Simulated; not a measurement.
**C2H7BO2: Born-Oppenheimer dynamics**

Aim: follow C2H7BO2 for 30 steps with a Nosé-Hoover thermostat (1000 K) and see how far bonds stretch and how energy moves between motion and potential.

The runs use an electronic-structure code, Gaussian basis; PBE/6-31G* with D3(BJ) dispersion.

### 1 The relaxed structure

The structure was relaxed beforehand with PBE0-D4 in a triple-zeta def2 set.

SMILES `COBOC`, 12 atoms, charge 0, spin multiplicity 1.

Atoms are counted from 1 here; the program's logs count them from 0.

Bond lengths: C1–O2 1.409 Å, C1–H6 1.092 Å, C1–H7 1.094 Å, C1–H8 1.092 Å, O2–B3 1.357 Å, B3–O4 1.350 Å, B3–H9 1.200 Å, O4–C5 1.414 Å, C5–H10 1.092 Å, C5–H11 1.092 Å, C5–H12 1.091 Å. Angles: O2–C1–H6 109.3°, O2–C1–H7 111.6°, O2–C1–H8 109.3°, H6–C1–H7 109.0°, H6–C1–H8 108.6°, H7–C1–H8 109.0°, C1–O2–B3 121.4°, O2–B3–O4 121.0°, O2–B3–H9 121.3°, O4–B3–H9 117.7°, B3–O4–C5 122.5°, O4–C5–H10 108.8°, O4–C5–H11 108.8°, O4–C5–H12 112.0°, H10–C5–H11 108.6°, H10–C5–H12 109.3°, H11–C5–H12 109.3°.

### 2 Dynamics

File in.yaml:

```yaml
crystal:
  periodic: [false, false, false]
  atoms:
    - {symbol: C, position_ang: [-1.901599, -0.489231, 0.724898]}
    - {symbol: O, position_ang: [-0.691712, 0.007305, 0.201146]}
    - {symbol: B, position_ang: [0.424851, -0.762242, 0.147735]}
    - {symbol: O, position_ang: [1.579178, -0.277003, -0.356509]}
    - {symbol: C, position_ang: [1.696771, 1.041730, -0.853310]}
    - {symbol: H, position_ang: [-2.675726, -0.437350, -0.044169]}
    - {symbol: H, position_ang: [-1.799691, -1.525894, 1.058830]}
    - {symbol: H, position_ang: [-2.208673, 0.129055, 1.571569]}
    - {symbol: H, position_ang: [0.421685, -1.894326, 0.545418]}
    - {symbol: H, position_ang: [2.470462, 1.563429, -0.285898]}
    - {symbol: H, position_ang: [2.003502, 0.996711, -1.900505]}
    - {symbol: H, position_ang: [0.757953, 1.592515, -0.775108]}
basis:
  gaussian: {orbitals: "6-31G*"}
magnetization: {spin_polarized: true, initial_magnetization: 0}
hamiltonian: {xc: {name: PBE}, dispersion: d3bj}
md: {timestep: 1 fs, n_steps: 30, ensemble: nvt_nose_hoover, temperature: 1000, initial_velocities: maxwell_boltzmann, seed: 27}
```

On the command line:

```
$ dft run in.yaml --threads 4 --pin off --events-out ev --progress --plain --max-ram 10444MiB
```

The program printed, shortened:

```text
Functional definition: PBE
  name "PBE"
  cite "Perdew, Burke & Ernzerhof, Phys. Rev. Lett. 77, 3865 (1996) doi:10.1103/PhysRevLett.77.3865"
  parent pbe
[...]
1061 factors; their error is unknown
[...]
mean field -6951.74036547 eV, -255.4717463722 hartree, gradient 4.3e-5 eV, S^2 0.000000; 0 other end points of the search recorded, 0 dependent functions left out
[...]
reference -6951.74038912 eV, -255.4717472413 hartree; 20, 20 occupied and 69, 69 virtual orbitals, 1061 factors
md step     0: t =     0.00 fs  T =  1000.0 K  F+E_penalty+E_count = -6951.92176803 eV  E_kin = 1.292600 eV  conserved = -6950.62916804 eV  (29 SCF iters)
[...]
md step     7: t =     7.00 fs  T =   435.2 K  F+E_penalty+E_count = -6951.16327475 eV  E_kin = 0.562566 eV  conserved = -6950.60171527 eV  (30 SCF iters, 3 dispersion substeps)
[...]
md step    14: t =    14.00 fs  T =   499.9 K  F+E_penalty+E_count = -6951.23475285 eV  E_kin = 0.646118 eV  conserved = -6950.59395899 eV  (30 SCF iters, 3 dispersion substeps)
[...]
md step    21: t =    21.00 fs  T =   558.3 K  F+E_penalty+E_count = -6951.31666645 eV  E_kin = 0.721644 eV  conserved = -6950.60670832 eV  (31 SCF iters, 3 dispersion substeps)
[...]
md step    28: t =    28.00 fs  T =   693.7 K  F+E_penalty+E_count = -6951.48261270 eV  E_kin = 0.896707 eV  conserved = -6950.60946561 eV  (30 SCF iters, 3 dispersion substeps)
[...]
md step    29: t =    29.00 fs  T =   604.5 K  F+E_penalty+E_count = -6951.35986069 eV  E_kin = 0.781357 eV  conserved = -6950.60409484 eV  (31 SCF iters, 3 dispersion substeps)
[...]
md step    30: t =    30.00 fs  T =   526.9 K  F+E_penalty+E_count = -6951.25337236 eV  E_kin = 0.681021 eV  conserved = -6950.59977442 eV  (32 SCF iters, 3 dispersion substeps)
Total energy: -6951.25339623 eV, -255.4538505827 hartree
Atom 0 at    -1.884569    -0.506246     0.718561 Å, force    -0.508049     1.445594    -1.225146 eV/Å
Atom 1 at    -0.640208     0.113194     0.317589 Å, force    -0.135592    -0.189880     0.150592 eV/Å
Atom 2 at     0.370444    -0.766683     0.018429 Å, force     0.683617    -0.680314     0.466617 eV/Å
Atom 3 at     1.624050    -0.340008    -0.383659 Å, force    -1.170655     0.177708    -0.331702 eV/Å
Atom 4 at     1.638625     1.009182    -0.815078 Å, force    -0.248295     2.432843    -1.944464 eV/Å
Atom 5 at    -2.100848    -1.265238    -0.055152 Å, force    -0.699270     0.135843     0.321988 eV/Å
Atom 6 at    -1.811100    -0.951407     1.678590 Å, force     0.385116    -0.881097     1.314465 eV/Å
Atom 7 at    -2.687340     0.300602     0.855044 Å, force     0.851007    -0.825662    -0.728922 eV/Å
Atom 8 at     0.260339    -1.979444     0.170501 Å, force    -0.085210     0.401630    -0.049096 eV/Å
Atom 9 at     2.097749     1.670440    -0.012937 Å, force     0.141839    -0.579535    -0.939066 eV/Å
Atom 10 at     2.194425     1.109511    -1.920600 Å, force    -1.030465    -0.252729     2.848577 eV/Å
Atom 11 at     0.559992     1.497232    -0.955920 Å, force     1.815958    -1.184403     0.116158 eV/Å
Dipole moment:    -0.363254     0.110723     0.047782 e Å
```

Wall time 68 s (4 threads of Intel Xeon at 2.50GHz, shared host).

### 3 Frames and traces

One row in 2; energies are counted from the first frame:

| time (fs) | T (K) | potential (meV) | conserved (meV) | C5–H11 (Å) |
| --- | --- | --- | --- | --- |
| 0.0 | 1000 | 0.0 | 0.00 | 1.092 |
| 2.0 | 628 | 520.2 | 39.77 | 1.000 |
| 4.0 | 635 | 486.2 | 14.28 | 1.067 |
| 6.0 | 542 | 616.3 | 23.10 | 1.190 |
| 8.0 | 378 | 838.7 | 33.35 | 1.235 |
| 10.0 | 624 | 509.3 | 20.51 | 1.171 |
| 12.0 | 722 | 373.3 | 9.61 | 1.047 |
| 14.0 | 500 | 687.0 | 35.21 | 1.011 |
| 16.0 | 614 | 520.5 | 14.04 | 1.117 |
| 18.0 | 440 | 759.7 | 26.57 | 1.217 |
| 20.0 | 402 | 819.0 | 35.78 | 1.218 |
| 22.0 | 696 | 411.9 | 6.15 | 1.118 |
| 24.0 | 514 | 678.7 | 34.66 | 1.007 |
| 26.0 | 631 | 512.4 | 15.65 | 1.042 |
| 28.0 | 694 | 439.2 | 19.70 | 1.172 |
| 30.0 | 527 | 668.4 | 29.39 | 1.241 |

Positions (Å) and forces (eV/Å) at 30.0 fs:

```xyz
12

C    -1.885   -0.506    0.719   -0.508    1.446   -1.225
O    -0.640    0.113    0.318   -0.136   -0.190    0.151
B     0.370   -0.767    0.018    0.684   -0.680    0.467
O     1.624   -0.340   -0.384   -1.171    0.178   -0.332
C     1.639    1.009   -0.815   -0.248    2.433   -1.944
H    -2.101   -1.265   -0.055   -0.699    0.136    0.322
H    -1.811   -0.951    1.679    0.385   -0.881    1.314
H    -2.687    0.301    0.855    0.851   -0.826   -0.729
H     0.260   -1.979    0.171   -0.085    0.402   -0.049
H     2.098    1.670   -0.013    0.142   -0.580   -0.939
H     2.194    1.110   -1.921   -1.030   -0.253    2.849
H     0.560    1.497   -0.956    1.816   -1.184    0.116
```

### 4 Summary of results

| quantity | value |
| --- | --- |
| length | 30 steps of 1.0 fs |
| temperature, first and last frame | 1000, 527 K |
| temperature, second half | mean 566 K, from 367 to 724 K |
| swing of the potential | 860 meV |
| largest change of the conserved energy | 39.77 meV |
| range of C5–H11 | 1.000 to 1.241 Å |

In words: The temperature starts at 1000 K and ranges from 367 to 1000 K; in so small a system it swings widely. The conserved energy moves by 39.77 meV, 4.6 % of the potential's swing. C5–H11 swings most, by 0.24 Å; no bond breaks. A run of 30 fs gives no averages.
